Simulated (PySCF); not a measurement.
**RbBr: basis, grid and Hamiltonian**

The method stays; parts of the set-up, such as the basis or the Hamiltonian, are changed.

The runs use PySCF 2.14.0; each script names its method and basis.

4 further runs of the same task are left out: 1 for a known fault of the program, 3 that didn't finish.

**1. The system as given**

RbBr: 2 atoms, charge 0, spin multiplicity 1.

Bond lengths: Rb1–Br2 2.953 Å.

**2. Base script**

Input file input.py:

```python
from pyscf import gto, dft

mol = gto.M(
    atom='Rb 0 0 0; Br 0 0 2.953',
    basis='sbkjc',
    ecp={'Rb': 'sbkjc', 'Br': 'sbkjc'},
    charge=0,
    spin=0,
    verbose=4,
)
mf = dft.UKS(mol, xc='camb3lyp')
mf.kernel()
mf.dip_moment()
print('orbital energies (hartree):', [e[max(0, n-3):n+3].round(4) for e, n in zip(mf.mo_energy, mol.nelec)])
```

Run with:

```console
OMP_NUM_THREADS=1 python input.py
```

Its log is not repeated here.

In short: E(SCF) = -13.601714 Eh, 7 cycles, μ = 13.39 D.

The bond length is a typed value, not an optimised one.

**3. Cartesian functions on**

Run 1 changes Cartesian functions: off → on.

Changes to input.py since step 2:

```diff
@@ -8,2 +8,3 @@
     spin=0,
+    cart=True,
     verbose=4,
```

Run with:

```console
OMP_NUM_THREADS=1 python input.py
```

The log of the run:

```text
PySCF version 2.14.0

[INPUT] verbose = 4
[INPUT] num. atoms = 2
[INPUT] num. electrons = 8
[INPUT] charge = 0
[INPUT] spin (= nelec alpha-beta = 2S) = 0
[INPUT] symmetry False subgroup None
[INPUT] Mole.unit = angstrom
[INPUT] Cartesian GTO integrals (6d 10f)
[INPUT] Symbol           X                Y                Z      unit          X                Y                Z       unit  Magmom
[INPUT]  1 Rb     0.000000000000   0.000000000000   0.000000000000 AA    0.000000000000   0.000000000000   0.000000000000 Bohr   0.0
[INPUT]  2 Br     0.000000000000   0.000000000000   2.953000000000 AA    0.000000000000   0.000000000000   5.580361245841 Bohr   0.0

nuclear repulsion = 1.25439907769726
number of shells = 8
number of NR pGTOs = 36
number of NR cGTOs = 16
basis = sbkjc
ecp = {'Rb': 'sbkjc', 'Br': 'sbkjc'}

******** <class 'pyscf.dft.uks.UKS'> ********
method = UKS
initial guess = minao
damping factor = 0
level_shift factor = 0
DIIS = <class 'pyscf.scf.diis.CDIIS'>
diis_start_cycle = 1
diis_space = 8
diis_damp = 0
SCF conv_tol = 1e-09
SCF conv_tol_grad = None
SCF max_cycles = 50
direct_scf = True
direct_scf_tol = 1e-13
number electrons alpha = 4  beta = 4
XC library pyscf.dft.libxc version 7.0.0
    S. Lehtola, C. Steigemann, M. J.T. Oliveira, and M. A.L. Marques.,  SoftwareX 7, 1–5 (2018)
XC functionals = camb3lyp
    T. Yanai, D. P. Tew, and N. C. Handy.,  Chem. Phys. Lett. 393, 51 (2004)
radial grids:
    Treutler-Ahlrichs [JCP 102, 346 (1995); DOI:10.1063/1.469408] (M4) radial grids

becke partition: Becke, JCP 88, 2547 (1988); DOI:10.1063/1.454033
pruning grids: <function nwchem_prune>
grids dens level: 3
symmetrized grids: False
atomic radii adjust function: <function treutler_atomic_radii_adjust>
small_rho_cutoff = 0
Set gradient conv threshold to 3.16228e-05
tot grids = 42336
init E= -13.1713977486395
[... the frontier-level lines of each cycle are left out ...]
cycle= 1 E= -13.5998358811772  delta_E= -0.428  |g|= 0.0333  |ddm|= 1.46
cycle= 2 E= -13.6014378301969  delta_E= -0.0016  |g|= 0.0169  |ddm|= 0.108
cycle= 3 E= -13.601700914614  delta_E= -0.000263  |g|= 0.00171  |ddm|= 0.0354
cycle= 4 E= -13.6017134758241  delta_E= -1.26e-05  |g|= 0.000359  |ddm|= 0.00844
cycle= 5 E= -13.6017139879511  delta_E= -5.12e-07  |g|= 3.46e-05  |ddm|= 0.00192
cycle= 6 E= -13.6017139925737  delta_E= -4.62e-09  |g|= 3.81e-06  |ddm|= 0.000166
cycle= 7 E= -13.601713992649  delta_E= -7.53e-11  |g|= 5.34e-07  |ddm|= 2.52e-05
Extra cycle  E= -13.6017139926497  delta_E= -7.34e-13  |g|= 2.93e-07  |ddm|= 2.19e-06
converged SCF energy = -13.6017139926497  <S^2> = -7.9936058e-15  2S+1 = 1
Dipole moment(X, Y, Z, Debye):  0.00000,  0.00000, -13.38619
orbital energies (hartree): [array([-0.2466, -0.2374, -0.2374, -0.0339,  0.0098,  0.0098]), array([-0.2466, -0.2374, -0.2374, -0.0339,  0.0098,  0.0098])]
```

Run time: 1.2 s. Hardware: 1 thread of Arm Neoverse V2, shared host.

Outcome: E(SCF) = -13.601714 Eh (no change), 7 cycles, μ = 13.39 D.

**4. Integration grid (20, 50)**

Run 2 changes integration grid: default → (20, 50).

Changes to input.py since step 2:

```diff
@@ -11,2 +11,3 @@
 mf = dft.UKS(mol, xc='camb3lyp')
+mf.grids.atom_grid = (20, 50)
 mf.kernel()
```

Run with:

```console
OMP_NUM_THREADS=1 python input.py
```

The log of the run:

```text
PySCF version 2.14.0

[INPUT] verbose = 4
[INPUT] num. atoms = 2
[INPUT] num. electrons = 8
[INPUT] charge = 0
[INPUT] spin (= nelec alpha-beta = 2S) = 0
[INPUT] symmetry False subgroup None
[INPUT] Mole.unit = angstrom
[INPUT] Symbol           X                Y                Z      unit          X                Y                Z       unit  Magmom
[INPUT]  1 Rb     0.000000000000   0.000000000000   0.000000000000 AA    0.000000000000   0.000000000000   0.000000000000 Bohr   0.0
[INPUT]  2 Br     0.000000000000   0.000000000000   2.953000000000 AA    0.000000000000   0.000000000000   5.580361245841 Bohr   0.0

nuclear repulsion = 1.25439907769726
number of shells = 8
number of NR pGTOs = 36
number of NR cGTOs = 16
basis = sbkjc
ecp = {'Rb': 'sbkjc', 'Br': 'sbkjc'}

******** <class 'pyscf.dft.uks.UKS'> ********
method = UKS
initial guess = minao
damping factor = 0
level_shift factor = 0
DIIS = <class 'pyscf.scf.diis.CDIIS'>
diis_start_cycle = 1
diis_space = 8
diis_damp = 0
SCF conv_tol = 1e-09
SCF conv_tol_grad = None
SCF max_cycles = 50
direct_scf = True
direct_scf_tol = 1e-13
number electrons alpha = 4  beta = 4
XC library pyscf.dft.libxc version 7.0.0
    S. Lehtola, C. Steigemann, M. J.T. Oliveira, and M. A.L. Marques.,  SoftwareX 7, 1–5 (2018)
XC functionals = camb3lyp
    T. Yanai, D. P. Tew, and N. C. Handy.,  Chem. Phys. Lett. 393, 51 (2004)
radial grids:
    Treutler-Ahlrichs [JCP 102, 346 (1995); DOI:10.1063/1.469408] (M4) radial grids

becke partition: Becke, JCP 88, 2547 (1988); DOI:10.1063/1.454033
pruning grids: <function nwchem_prune>
grids dens level: 3
symmetrized grids: False
atomic radii adjust function: <function treutler_atomic_radii_adjust>
User specified grid scheme (20, 50)
small_rho_cutoff = 0
Set gradient conv threshold to 3.16228e-05
tot grids = 2528
init E= -13.1769999983405
[... the frontier-level lines of each cycle are left out ...]
cycle= 1 E= -13.6023510452854  delta_E= -0.425  |g|= 0.0351  |ddm|= 1.45
cycle= 2 E= -13.6041099079578  delta_E= -0.00176  |g|= 0.0182  |ddm|= 0.116
cycle= 3 E= -13.6044131665528  delta_E= -0.000303  |g|= 0.00173  |ddm|= 0.0377
cycle= 4 E= -13.6044263433618  delta_E= -1.32e-05  |g|= 0.000364  |ddm|= 0.00893
cycle= 5 E= -13.6044268517336  delta_E= -5.08e-07  |g|= 3.32e-05  |ddm|= 0.00196
cycle= 6 E= -13.604426856016  delta_E= -4.28e-09  |g|= 3.77e-06  |ddm|= 0.000158
cycle= 7 E= -13.6044268560913  delta_E= -7.53e-11  |g|= 5.83e-07  |ddm|= 2.55e-05
Extra cycle  E= -13.6044268560922  delta_E= -8.67e-13  |g|= 3.22e-07  |ddm|= 2.41e-06
converged SCF energy = -13.6044268560922  <S^2> = -3.5527137e-15  2S+1 = 1
Dipole moment(X, Y, Z, Debye): -0.00000, -0.00000, -13.37771
orbital energies (hartree): [array([-0.2459, -0.2369, -0.2369, -0.0339,  0.0098,  0.0098]), array([-0.2459, -0.2369, -0.2369, -0.0339,  0.0098,  0.0098])]
```

Run time: 0.6 s. Hardware: 1 thread of Arm Neoverse V2, shared host.

The integration grid ((20, 50)) was meant as a poor choice, so the numbers below may not describe RbBr as the base run means it. Result: E(SCF) = -13.604427 Eh (-0.0738 eV from the base), 7 cycles, μ = 13.38 D.

**5. Integration grid (50, 194)**

Run 3 changes integration grid: default → (50, 194).

Changes to input.py since step 2:

```diff
@@ -11,2 +11,3 @@
 mf = dft.UKS(mol, xc='camb3lyp')
+mf.grids.atom_grid = (50, 194)
 mf.kernel()
```

Run with:

```console
OMP_NUM_THREADS=1 python input.py
```

The log of the run:

```text
PySCF version 2.14.0

[INPUT] verbose = 4
[INPUT] num. atoms = 2
[INPUT] num. electrons = 8
[INPUT] charge = 0
[INPUT] spin (= nelec alpha-beta = 2S) = 0
[INPUT] symmetry False subgroup None
[INPUT] Mole.unit = angstrom
[INPUT] Symbol           X                Y                Z      unit          X                Y                Z       unit  Magmom
[INPUT]  1 Rb     0.000000000000   0.000000000000   0.000000000000 AA    0.000000000000   0.000000000000   0.000000000000 Bohr   0.0
[INPUT]  2 Br     0.000000000000   0.000000000000   2.953000000000 AA    0.000000000000   0.000000000000   5.580361245841 Bohr   0.0

nuclear repulsion = 1.25439907769726
number of shells = 8
number of NR pGTOs = 36
number of NR cGTOs = 16
basis = sbkjc
ecp = {'Rb': 'sbkjc', 'Br': 'sbkjc'}

******** <class 'pyscf.dft.uks.UKS'> ********
method = UKS
initial guess = minao
damping factor = 0
level_shift factor = 0
DIIS = <class 'pyscf.scf.diis.CDIIS'>
diis_start_cycle = 1
diis_space = 8
diis_damp = 0
SCF conv_tol = 1e-09
SCF conv_tol_grad = None
SCF max_cycles = 50
direct_scf = True
direct_scf_tol = 1e-13
number electrons alpha = 4  beta = 4
XC library pyscf.dft.libxc version 7.0.0
    S. Lehtola, C. Steigemann, M. J.T. Oliveira, and M. A.L. Marques.,  SoftwareX 7, 1–5 (2018)
XC functionals = camb3lyp
    T. Yanai, D. P. Tew, and N. C. Handy.,  Chem. Phys. Lett. 393, 51 (2004)
radial grids:
    Treutler-Ahlrichs [JCP 102, 346 (1995); DOI:10.1063/1.469408] (M4) radial grids

becke partition: Becke, JCP 88, 2547 (1988); DOI:10.1063/1.454033
pruning grids: <function nwchem_prune>
grids dens level: 3
symmetrized grids: False
atomic radii adjust function: <function treutler_atomic_radii_adjust>
User specified grid scheme (50, 194)
small_rho_cutoff = 0
Set gradient conv threshold to 3.16228e-05
tot grids = 12344
init E= -13.1713213803166
[... the frontier-level lines of each cycle are left out ...]
cycle= 1 E= -13.5998045556961  delta_E= -0.428  |g|= 0.0332  |ddm|= 1.46
cycle= 2 E= -13.6014006295115  delta_E= -0.0016  |g|= 0.0169  |ddm|= 0.108
cycle= 3 E= -13.6016619454058  delta_E= -0.000261  |g|= 0.00171  |ddm|= 0.0353
cycle= 4 E= -13.6016744997184  delta_E= -1.26e-05  |g|= 0.00036  |ddm|= 0.00843
cycle= 5 E= -13.601675012346  delta_E= -5.13e-07  |g|= 3.47e-05  |ddm|= 0.00192
cycle= 6 E= -13.6016750169902  delta_E= -4.64e-09  |g|= 3.81e-06  |ddm|= 0.000167
cycle= 7 E= -13.6016750170655  delta_E= -7.53e-11  |g|= 5.34e-07  |ddm|= 2.52e-05
Extra cycle  E= -13.6016750170662  delta_E= -7.62e-13  |g|= 2.93e-07  |ddm|= 2.19e-06
converged SCF energy = -13.6016750170662  <S^2> = -7.1054274e-15  2S+1 = 1
Dipole moment(X, Y, Z, Debye): -0.00000, -0.00000, -13.38614
orbital energies (hartree): [array([-0.2466, -0.2374, -0.2374, -0.0339,  0.0098,  0.0098]), array([-0.2466, -0.2374, -0.2374, -0.0339,  0.0098,  0.0098])]
```

Wall time 0.76 s (1 thread of Arm Neoverse V2, shared host).

Outcome: E(SCF) = -13.601675 Eh (+0.0011 eV from the base), 7 cycles, μ = 13.39 D.

**6. Comparison**

| run | E(SCF) (hartree) | from base (eV) | cycles | gap (eV) | SCF dipole (D) | functions |
| --- | --- | --- | --- | --- | --- | --- |
| base | -13.601714 | 0 | 7 | 5.54 | 13.39 | 16 |
| Cartesian functions on | -13.601714 | 0.0000 | 7 | 5.54 | 13.39 | 16 |
| integration grid (20, 50) (poor choice) | -13.604427 | -0.0738 | 7 | 5.52 | 13.38 | 16 |
| integration grid (50, 194) | -13.601675 | +0.0011 | 7 | 5.54 | 13.39 | 16 |

Wall time on 1 thread of Arm Neoverse V2, shared host, start-up included: base 1.2 s; Cartesian functions on 1.2 s; integration grid (20, 50) (poor choice) 0.6 s; integration grid (50, 194) 0.76 s.

The SCF energy stays the same, to the digits that matter, with Cartesian functions on. The basis has no d shells, so the Cartesian switch can't act. The largest comparable shift of the SCF energy, -0.074 eV, comes with the run “integration grid (20, 50)”. Rows marked «poor choice» come from settings spoiled on purpose.
